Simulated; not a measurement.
# GaH₈NO₃Si: trial inputs and their diagnosis

Aim: try 3 inputs for GaH₈NO₃Si as typed, read how each ends, and find what has to change.

The runs use an electronic-structure code, Gaussian basis; the settings change from run to run.

## Step 1: The relaxed structure

The geometry comes from an earlier relaxation with PBE0-D4 in a triple-zeta def2 set; it is a stationary point, not always the lowest conformer.

SMILES `[OH][Ga-]([OH])([OH])[NH2+][SiH3]`, 14 atoms, charge 0, spin multiplicity 1.

Atoms are counted from 1 here; the program's logs count them from 0.

Bond lengths: O1–Ga2 1.805 Å, O1–H7 0.958 Å, Ga2–O3 1.816 Å, Ga2–O4 1.814 Å, Ga2–N5 2.079 Å, O3–H8 0.958 Å, O4–H9 0.957 Å, N5–Si6 1.797 Å, N5–H10 1.017 Å, N5–H11 1.016 Å, Si6–H12 1.473 Å, Si6–H13 1.474 Å, Si6–H14 1.490 Å. Angles: Ga2–O1–H7 113.0°, O1–Ga2–O3 115.4°, O1–Ga2–O4 120.5°, O1–Ga2–N5 102.9°, O3–Ga2–O4 117.9°, O3–Ga2–N5 94.5°, O4–Ga2–N5 97.4°, Ga2–O3–H8 113.0°, Ga2–O4–H9 115.8°, Ga2–N5–Si6 111.5°, Ga2–N5–H10 105.2°, Ga2–N5–H11 106.7°, Si6–N5–H10 112.9°, Si6–N5–H11 112.7°, H10–N5–H11 107.4°, N5–Si6–H12 108.4°, N5–Si6–H13 108.3°, N5–Si6–H14 106.4° and more.

## Step 2: Input 1

in.yaml reads:

```yaml
crystal:
  periodic: [false, false, false]
  atoms:
    - {symbol: O, position_ang: [-2.549274, -0.166497, -0.055306]}
    - {symbol: Ga, position_ang: [-0.946996, 0.286871, 0.641948]}
    - {symbol: O, position_ang: [-0.085323, -1.036303, 1.538024]}
    - {symbol: O, position_ang: [-0.603969, 2.002333, 1.122790]}
    - {symbol: N, position_ang: [0.313308, 0.214863, -1.009896]}
    - {symbol: Si, position_ang: [1.634699, -0.980377, -0.779011]}
    - {symbol: H, position_ang: [-3.121651, 0.588207, -0.200442]}
    - {symbol: H, position_ang: [0.280567, -0.745589, 2.374637]}
    - {symbol: H, position_ang: [-1.281072, 2.431638, 1.645932]}
    - {symbol: H, position_ang: [0.655586, 1.165176, -1.125736]}
    - {symbol: H, position_ang: [-0.270919, 0.002843, -1.813692]}
    - {symbol: H, position_ang: [1.034044, -2.320047, -0.660844]}
    - {symbol: H, position_ang: [2.458840, -0.544779, 0.363345]}
    - {symbol: H, position_ang: [2.469158, -0.927441, -2.012850]}
basis:
  gaussian: {orbitals: aug-cc-pVDZ}
magnetization: {spin_polarized: true, initial_magnetization: 2}
hamiltonian: {xc: {name: HSE06}, dispersion: d4}
scf: {lower_state_search: full}
kpoints: {mp_grid: {grid: [2, 2, 2]}}
output: {forces: true}
```

Launch:

```console
$ dft run in.yaml --threads 4 --pin off --events-out ev --progress --plain --max-ram 11315MiB
```

The program printed:

```text
Error: invalid value for `basis.gaussian`: such a run doesn't read kpoints; remove what it names
```

Wall time 0.05 s (4 threads of Intel Xeon Platinum 8375C at 2.90GHz, shared host).

Diagnosis: Refused before any calculation. The input holds a key that doesn't belong there. It also asks for charge 0 and multiplicity 3, another species or state than the molecule above. Cure: remove the key, or spell it as the input reference has it, and set charge and spin to those of the species named.

## Step 3: Input 2

in.yaml reads:

```yaml
crystal:
  periodic: [false, false, false]
  atoms:
    - {symbol: O, position_ang: [-2.808652, -0.173690, -0.258475]}
    - {symbol: Ga, position_ang: [-0.924521, 0.197518, 0.572762]}
    - {symbol: O, position_ang: [0.079942, -1.172782, 1.406206]}
    - {symbol: O, position_ang: [-0.741961, 1.796257, 1.243351]}
    - {symbol: N, position_ang: [0.586915, -0.071708, -1.009142]}
    - {symbol: Si, position_ang: [1.528509, -0.766758, -0.953248]}
    - {symbol: H, position_ang: [-3.188173, 0.567085, -0.200539]}
    - {symbol: H, position_ang: [0.282890, -0.748041, 2.206586]}
    - {symbol: H, position_ang: [-1.081184, 2.264015, 1.732100]}
    - {symbol: H, position_ang: [0.780831, 1.296040, -0.898951]}
    - {symbol: H, position_ang: [-0.356713, 0.031656, -2.060803]}
    - {symbol: H, position_ang: [1.170284, -1.998885, -0.578044]}
    - {symbol: H, position_ang: [2.376601, -0.593514, 0.517718]}
    - {symbol: H, position_ang: [2.299990, -0.987450, -1.745616]}
basis:
  gaussian: {orbitals: cc-pVTZ}
magnetization: {spin_polarized: true, initial_magnetization: 1}
hamiltonian: {xc: {name: B2PLYP}}
output: {forces: true}
```

Same command.

The program printed:

```text
Error: a molecule whose nuclei and cores have a total charge of 84 cannot have a net charge of 0 together with 1 unpaired electrons
```

Run time: 0.05 s. Hardware: 4 threads of Intel Xeon Platinum 8375C at 2.90GHz, shared host.

**Diagnosis.** The program refused the input. The number of unpaired electrons doesn't fit the electron count. Its coordinates are also moved off the relaxed structure (shortest distance 0.76 Å, against 0.96 Å), and have to be restored too. Cure: make charge and initial_magnetization agree: an even electron count takes an even number of unpaired electrons.

## Step 4: Input 3

in.yaml reads:

```yaml
crystal:
  periodic: [false, false, false]
  atoms:
    - {symbol: O, position_ang: [-4.817432, -0.314635, -0.104513]}
    - {symbol: Ga, position_ang: [-1.789564, 0.542109, 1.213107]}
    - {symbol: O, position_ang: [-0.161237, -1.958330, 2.906446]}
    - {symbol: O, position_ang: [-1.141336, 3.783863, 2.121767]}
    - {symbol: N, position_ang: [0.592066, 0.406033, -1.908427]}
    - {symbol: Si, position_ang: [3.089135, -1.852644, -1.472118]}
    - {symbol: H, position_ang: [-5.899068, 1.111550, -0.378780]}
    - {symbol: H, position_ang: [0.530195, -1.408959, 4.487416]}
    - {symbol: H, position_ang: [-2.420877, 4.595132, 3.110361]}
    - {symbol: H, position_ang: [1.238879, 2.201865, -2.127334]}
    - {symbol: H, position_ang: [-0.511963, 0.005373, -3.427382]}
    - {symbol: H, position_ang: [1.954060, -4.384256, -1.248814]}
    - {symbol: H, position_ang: [4.646537, -1.029483, 0.686623]}
    - {symbol: H, position_ang: [4.666035, -1.752609, -3.803737]}
basis:
  gaussian: {orbitals: cc-pVDZ}
hamiltonian: {xc: {name: rPW86-PBE}, dispersion: d3bjatm}
```

Launched as before.

The program printed, cut to the lines that bear on the results:

```text
Functional definition: rPW86-PBE
  name "rPW86-PBE"
  cite "Murray, Lee & Langreth, J. Chem. Theory Comput. 5, 2754 (2009) doi:10.1021/ct900365q"
  cite "Perdew, Burke & Ernzerhof, Phys. Rev. Lett. 77, 3865 (1996) doi:10.1103/PhysRevLett.77.3865"
  parent pbe
[...]
1683 factors; their error is unknown
[...]
mean field -68024.16580195 eV, -2499.8419847861 hartree, gradient 2.3e-6 eV, S^2 0.000000; 9 other end points of the search recorded, 0 dependent functions left out
reference -68024.16601739 eV, -2499.8419927033 hartree; 42, 42 occupied and 99, 99 virtual orbitals, 1683 factors
Total energy: -68024.39186094 eV, -2499.8502923007 hartree
```

Wall time 23 s (4 threads of Intel Xeon Platinum 8375C at 2.90GHz, shared host); peak memory 0.4 GiB.

What is wrong: It ended without an error, which proves nothing about the input. The coordinates are in bohr but typed as ångström. The shortest distance is 1.81 Å (O4–H9), against 0.96 Å in the relaxed molecule. Its energy is no property of the relaxed molecule. Cure: take the coordinates from the file in ångström.

## Step 5: How the tries ended

| input | level | ended | cause | time |
| --- | --- | --- | --- | --- |
| 1 | HSE06/aug-cc-pVDZ | refused | the input holds a key that doesn't belong there | 0.05 s |
| 2 | B2PLYP/cc-pVTZ | refused | the number of unpaired electrons doesn't fit the electron count | 0.05 s |
| 3 | rPW86-PBE/cc-pVDZ | converged | the coordinates are in bohr but typed as ångström | 23 s |

2 refused, 1 converged. A refusal costs next to no computing time. The dangerous case is the input that converges on a wrong geometry, charge, spin, basis or grid: often only a look at the input shows it.
